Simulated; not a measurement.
# Ca: single points about a listed cell

A set of self-consistent runs on Ca under further strains and shifts, swapped elements, distortions that keep the symmetry, to map its energy surface near the listed cell.

Method: DFT PBE, scalar-relativistic, plane waves, PAW.

2 further runs of the same task are left out: 1 that didn't finish, 1 set aside as unsound or not needed.

## 1. The starting structure

Symmetry: Fm-3m, No. 225, cubic system. Conventional cell: a = 5.588 Å, b = 5.588 Å, c = 5.588 Å, α = 90.00°, β = 90.00°, γ = 90.00°. Around Ca (site symmetry m-3m) lie 12 Ca at 3.95 Å.

Coordinates:

```xyz
1
Lattice="0.0000 2.7942 2.7942 2.7942 0.0000 2.7942 2.7942 2.7942 0.0000" Properties=species:S:1:pos:R:3 pbc="T T T"
Ca    0.0000    0.0000    0.0000
```

The structure comes from the Crystallography Open Database.

## 2. A distortion that keeps the symmetry

What differs from the listed cell: strain xx, yy, zz, yz, xz, xy = +0.5, +0.5, +0.5, +0.0, +0.0, +0.0 %.

File input.yaml:

```yaml
crystal:
  lattice:
    - [0.0, 2.807081262, 2.807081262]
    - [2.807081262, 0.0, 2.807081262]
    - [2.807081262, 2.807081262, 0.0]
  atoms:
    - { symbol: Ca, position: [0.0, 0.0, 0.0] }
basis:
  ecutwfc: 420
kpoints:
  mp_grid: { grid: [14, 14, 14] }
hamiltonian:
  xc: pbe
scf:
  occupations: { method: gaussian, width: 0.1 }
output:
  forces: true
  stress: true
  eigenvalues: true
```

Command:

```sh
dft run input.yaml --threads 1 --pin off --max-ram 1331MiB --backend cpu --events-out ev --progress --plain --runs-dir out
```

What it wrote, shortened:

```text
Warning: RAYON_NUM_THREADS=1 ignored (pool sized by the plan → 1); use --threads N
[...]
Pseudopotentials: kind: paw
Pseudopotential: Ca, paw, valence charge 10, recommended cutoff 420 eV (normal), Ca.paw
Functional definition: PBE
[...]
Crystal: 1 atoms, lattice volume = 44.238 Å³
Basis set: ecut = 420 eV, 893 PW (Γ), exchange–correlation on 54×54×54 points (8 copies of the dense FFT grid, shifted against one another)
Bands: 9, of which v1, the nominal top of the filled ones, is band 5 counted from 1 (4 counted from 0)
Symmetry: 48 space group operations
Space group: Fm-3m (ITA 225), of the structure as read, at distance tolerance 3.5e-5 Å
k-points: 104 of 2744
[...]
SCF iter   1: F=—  HF=-1816.858593 eV  |F-HF|=—  |Δ(HF+E_count)|=         —  Δρ=8.42e-4  dr2=4.52e-4  ethr=1.77e-3  ⟨swp⟩=5.8  Hψ=7604  notcnv=0
[...]
SCF iter   6: F=-1816.858778 eV  HF=-1816.858778 eV  |F-HF|=1.82e-8  |Δ(HF+E_count)|=   1.04e-7  Δρ=5.58e-6  dr2=3.05e-8  ethr=1.00e-9  ⟨swp⟩=4.9  Hψ=4573  notcnv=0
[...]
SCF converged after 6 iterations
Free energy (F): -1816.858778 eV
[...]
E sigma→0 (E₀):  -1816.855318 eV
Entropy (-TS):   -0.006921 eV (-6.921 meV/atom)
Fermi energy:    4.617062 eV
[...]
--- Forces (eV/Å), atoms counted from 1 ---
  atom   1  Ca     0.00000000     0.00000000    -0.00000000
[...]
--- Stress (GPa, compression-positive) ---
       -0.759001      -0.000000       0.000000
       -0.000000      -0.759001       0.000000
       -0.000000      -0.000000      -0.759001
  P = ⅓ Tr σ = -0.7590 GPa (-7.590 kbar)
--- Band table (eV; the first three rows and the last of 104) ---
  k-point 0: bands = ["-37.5199", "-18.4407", "-18.4407", "-18.4407", "0.6845", "6.8911", "6.8911", "6.8911", "7.8996"]
[...]
```

It took 4.6 s on 1 thread of an x86-64 CPU, shared host; peak memory 0.33 GiB.

## 3. A change within the space group

The change: strain xx, yy, zz, yz, xz, xy = -0.3, -0.3, -0.3, +0.0, +0.0, +0.0 %.

Changes to input.yaml since step 2:

```diff
@@ -2,5 +2,5 @@
   lattice:
-    - [0.0, 2.807081262, 2.807081262]
-    - [2.807081262, 0.0, 2.807081262]
-    - [2.807081262, 2.807081262, 0.0]
+    - [0.0, 2.78665566, 2.78665566]
+    - [2.78665566, 0.0, 2.78665566]
+    - [2.78665566, 2.78665566, 0.0]
   atoms:
```

Command:

```sh
dft run input.yaml --threads 1 --pin off --max-ram 1331MiB --backend cpu --events-out ev --progress --plain --runs-dir out
```

What it wrote, shortened:

```text
Warning: RAYON_NUM_THREADS=1 ignored (pool sized by the plan → 1); use --threads N
[...]
Pseudopotentials: kind: paw
Pseudopotential: Ca, paw, valence charge 10, recommended cutoff 420 eV (normal), Ca.paw
Functional definition: PBE
[...]
Crystal: 1 atoms, lattice volume = 43.279 Å³
Basis set: ecut = 420 eV, 869 PW (Γ), exchange–correlation on 54×54×54 points (8 copies of the dense FFT grid, shifted against one another)
Bands: 9, of which v1, the nominal top of the filled ones, is band 5 counted from 1 (4 counted from 0)
Symmetry: 48 space group operations
Space group: Fm-3m (ITA 225), of the structure as read, at distance tolerance 3.5e-5 Å
k-points: 104 of 2744
[...]
SCF iter   1: F=—  HF=-1816.862165 eV  |F-HF|=—  |Δ(HF+E_count)|=         —  Δρ=8.21e-4  dr2=3.82e-4  ethr=1.77e-3  ⟨swp⟩=5.8  Hψ=7595  notcnv=0
[...]
SCF iter   6: F=-1816.862331 eV  HF=-1816.862332 eV  |F-HF|=2.00e-8  |Δ(HF+E_count)|=   1.00e-7  Δρ=5.73e-6  dr2=2.98e-8  ethr=1.00e-9  ⟨swp⟩=4.9  Hψ=4638  notcnv=0
[...]
SCF converged after 6 iterations
Free energy (F): -1816.862331 eV
[...]
E sigma→0 (E₀):  -1816.858846 eV
Entropy (-TS):   -0.006972 eV (-6.972 meV/atom)
Fermi energy:    4.763741 eV
[...]
--- Forces (eV/Å), atoms counted from 1 ---
  atom   1  Ca     0.00000000     0.00000000     0.00000000
[...]
--- Stress (GPa, compression-positive) ---
       -0.423224      -0.000000       0.000000
       -0.000000      -0.423224      -0.000000
       -0.000000      -0.000000      -0.423224
  P = ⅓ Tr σ = -0.4232 GPa (-4.232 kbar)
--- Band table (eV; the first three rows and the last of 104) ---
  k-point 0: bands = ["-37.3203", "-18.2391", "-18.2391", "-18.2391", "0.7930", "7.0690", "7.0690", "7.0690", "8.1045"]
[...]
```

Run time: 4.9 s. Hardware: 1 thread of an x86-64 CPU, shared host; peak memory 0.33 GiB.

## 4. Changed: mp_grid.grid [18, 18, 18]

Changes to input.yaml since step 3:

```diff
@@ -10,3 +10,3 @@
 kpoints:
-  mp_grid: { grid: [14, 14, 14] }
+  mp_grid: { grid: [18, 18, 18] }
 hamiltonian:
@@ -17,3 +17,3 @@
   forces: true
+  eigenvalues: true
   stress: true
-  eigenvalues: true
```

Command:

```sh
dft run input.yaml --threads 1 --pin off --max-ram 1331MiB --backend cpu --events-out ev --progress --plain --runs-dir out
```

What it wrote, shortened:

```text
Warning: RAYON_NUM_THREADS=1 ignored (pool sized by the plan → 1); use --threads N
[...]
Pseudopotentials: kind: paw
Pseudopotential: Ca, paw, valence charge 10, recommended cutoff 420 eV (normal), Ca.paw
Functional definition: PBE
[...]
Crystal: 1 atoms, lattice volume = 43.279 Å³
Basis set: ecut = 420 eV, 869 PW (Γ), exchange–correlation on 54×54×54 points (8 copies of the dense FFT grid, shifted against one another)
Bands: 9, of which v1, the nominal top of the filled ones, is band 5 counted from 1 (4 counted from 0)
Symmetry: 48 space group operations
Space group: Fm-3m (ITA 225), of the structure as read, at distance tolerance 3.5e-5 Å
k-points: 195 of 5832
[...]
SCF iter   1: F=—  HF=-1816.861661 eV  |F-HF|=—  |Δ(HF+E_count)|=         —  Δρ=8.02e-4  dr2=3.61e-4  ethr=1.77e-3  ⟨swp⟩=5.8  Hψ=14331  notcnv=0
[...]
SCF iter   6: F=-1816.861833 eV  HF=-1816.861833 eV  |F-HF|=1.69e-8  |Δ(HF+E_count)|=   8.96e-8  Δρ=5.35e-6  dr2=2.61e-8  ethr=1.00e-9  ⟨swp⟩=4.9  Hψ=8594  notcnv=0
[...]
SCF converged after 6 iterations
Free energy (F): -1816.861833 eV
[...]
E sigma→0 (E₀):  -1816.858197 eV
Entropy (-TS):   -0.007273 eV (-7.273 meV/atom)
Fermi energy:    4.766604 eV
[...]
--- Forces (eV/Å), atoms counted from 1 ---
  atom   1  Ca     0.00000000     0.00000000    -0.00000000
[...]
--- Stress (GPa, compression-positive) ---
       -0.422101       0.000000       0.000000
        0.000000      -0.422101       0.000000
        0.000000       0.000000      -0.422101
  P = ⅓ Tr σ = -0.4221 GPa (-4.221 kbar)
--- Band table (eV; the first three rows and the last of 195) ---
  k-point 0: bands = ["-37.3199", "-18.2387", "-18.2387", "-18.2387", "0.7930", "7.0692", "7.0692", "7.0692", "8.1048"]
[...]
```

It took 8.6 s on 1 thread of an x86-64 CPU, shared host; peak memory 0.37 GiB.

| run | ending | energy change | pressure (GPa) | gap (eV) | force (eV/Å) | cycles | time |
| --- | --- | --- | --- | --- | --- | --- | --- |
| step 3 | converged | 0 | -0.4 | 0.00 | 0.00 | 6 | 4.9 s |
| variant | converged | +0.5 meV/atom | -0.4 | 0.00 | 0.00 | 6 | 8.6 s |

Changing the k-point mesh leaves the energy as it was (+0.5 meV/atom). Cost: 8.6 s against 4.9 s.

## 5. Substitution of an element, cell strained: Ca → Sr, first probe

What differs from the listed cell: Sr takes all sites of Ca, and lengths are scaled by 1.065 as a first guess of the size; strain xx, yy, zz, yz, xz, xy = +3.3, +3.3, +3.3, +0.0, +0.0, +0.0 %.

File input.yaml:

```yaml
crystal:
  lattice:
    - [0.0, 3.0735774202, 3.0735774202]
    - [3.0735774202, 0.0, 3.0735774202]
    - [3.0735774202, 3.0735774202, 0.0]
  atoms:
    - { symbol: Sr, position: [0.0, 0.0, 0.0] }
basis:
  ecutwfc: 420
kpoints:
  mp_grid: { grid: [6, 6, 6] }
hamiltonian:
  xc: pbe
scf:
  occupations: { method: gaussian, width: 0.1 }
output:
  forces: true
  stress: true
  eigenvalues: true
```

Command:

```sh
dft run input.yaml --threads 1 --pin off --max-ram 1331MiB --backend cpu --events-out ev --progress --plain --runs-dir out
```

What it wrote, shortened:

```text
[...]
SCF converged after 6 iterations
Free energy (F): -3544.195862 eV
[...]
E sigma→0 (E₀):  -3544.188734 eV
Entropy (-TS):   -0.014256 eV (-14.256 meV/atom)
Fermi energy:    4.694067 eV
[...]
--- Forces (eV/Å), atoms counted from 1 ---
  atom   1  Sr    -0.00000000    -0.00000000     0.00000000
[...]
--- Stress (GPa, compression-positive) ---
       -0.610240      -0.000000       0.000000
       -0.000000      -0.610240       0.000000
       -0.000000      -0.000000      -0.610240
  P = ⅓ Tr σ = -0.6102 GPa (-6.102 kbar)
--- Band table (eV; the first three rows and the last of 16) ---
  k-point 0: bands = ["-31.9821", "-13.8804", "-13.8804", "-13.8804", "1.1428", "6.9989", "6.9989", "6.9989", "8.3843"]
[...]
```

Wall time 3.2 s (1 thread of an x86-64 CPU, shared host); peak memory 0.29 GiB.

## 6. Substitution of an element, cell strained: Ca → Sr

Changes to input.yaml since step 5:

```diff
@@ -10,3 +10,3 @@
 kpoints:
-  mp_grid: { grid: [6, 6, 6] }
+  mp_grid: { grid: [12, 12, 12] }
 hamiltonian:
@@ -19 +19,2 @@
   eigenvalues: true
+  populations: true
```

Command:

```sh
dft run input.yaml --threads 1 --pin off --max-ram 1331MiB --backend cpu --events-out ev --progress --plain --runs-dir out
```

What it wrote, shortened:

```text
Warning: RAYON_NUM_THREADS=1 ignored (pool sized by the plan → 1); use --threads N
[...]
Pseudopotentials: kind: paw
Pseudopotential: Sr, paw, valence charge 10, recommended cutoff 420 eV (normal), Sr.paw
Functional definition: PBE
[...]
Crystal: 1 atoms, lattice volume = 58.071 Å³
Basis set: ecut = 420 eV, 1139 PW (Γ), exchange–correlation on 60×60×60 points (8 copies of the dense FFT grid, shifted against one another)
Bands: 9, of which v1, the nominal top of the filled ones, is band 5 counted from 1 (4 counted from 0)
Symmetry: 48 space group operations
Space group: Fm-3m (ITA 225), of the structure as read, at distance tolerance 3.9e-5 Å
k-points: 72 of 1728
[...]
SCF iter   1: F=—  HF=-3544.216409 eV  |F-HF|=—  |Δ(HF+E_count)|=         —  Δρ=7.85e-4  dr2=5.02e-4  ethr=1.77e-3  ⟨swp⟩=6.7  Hψ=5647  notcnv=0
[...]
SCF iter   6: F=-3544.216935 eV  HF=-3544.216935 eV  |F-HF|=2.15e-9  |Δ(HF+E_count)|=   2.30e-8  Δρ=4.30e-6  dr2=4.60e-9  ethr=1.00e-9  ⟨swp⟩=5.8  Hψ=3543  notcnv=0
[...]
SCF converged after 6 iterations
Free energy (F): -3544.216935 eV
[...]
E sigma→0 (E₀):  -3544.212505 eV
Entropy (-TS):   -0.008860 eV (-8.860 meV/atom)
Fermi energy:    4.692909 eV
[...]
--- Forces (eV/Å), atoms counted from 1 ---
  atom   1  Sr    -0.00000000    -0.00000000     0.00000000
[...]
--- Stress (GPa, compression-positive) ---
       -0.616325      -0.000000      -0.000000
        0.000000      -0.616325       0.000000
        0.000000       0.000000      -0.616325
  P = ⅓ Tr σ = -0.6163 GPa (-6.163 kbar)
--- Band table (eV; the first three rows and the last of 72) ---
  k-point 0: bands = ["-31.9932", "-13.8906", "-13.8906", "-13.8906", "1.1420", "6.9945", "6.9945", "6.9945", "8.3779"]
[...]
--- Löwdin populations: 1 site ---
  site symbol       q [e]
     0     Sr      9.5554
  spilling = 0.044459 (of n_electrons = 10.000000)
```

Wall time 6.6 s (1 thread of an x86-64 CPU, shared host); peak memory 0.34 GiB.

Per atom:

| atom | Löwdin electrons |
| --- | --- |
| Sr1 | 9.56 |

The Löwdin counts miss 0.44 of the 10 electrons, which the atomic orbitals do not span, so they are no charges.

[end of part 1 of 2]
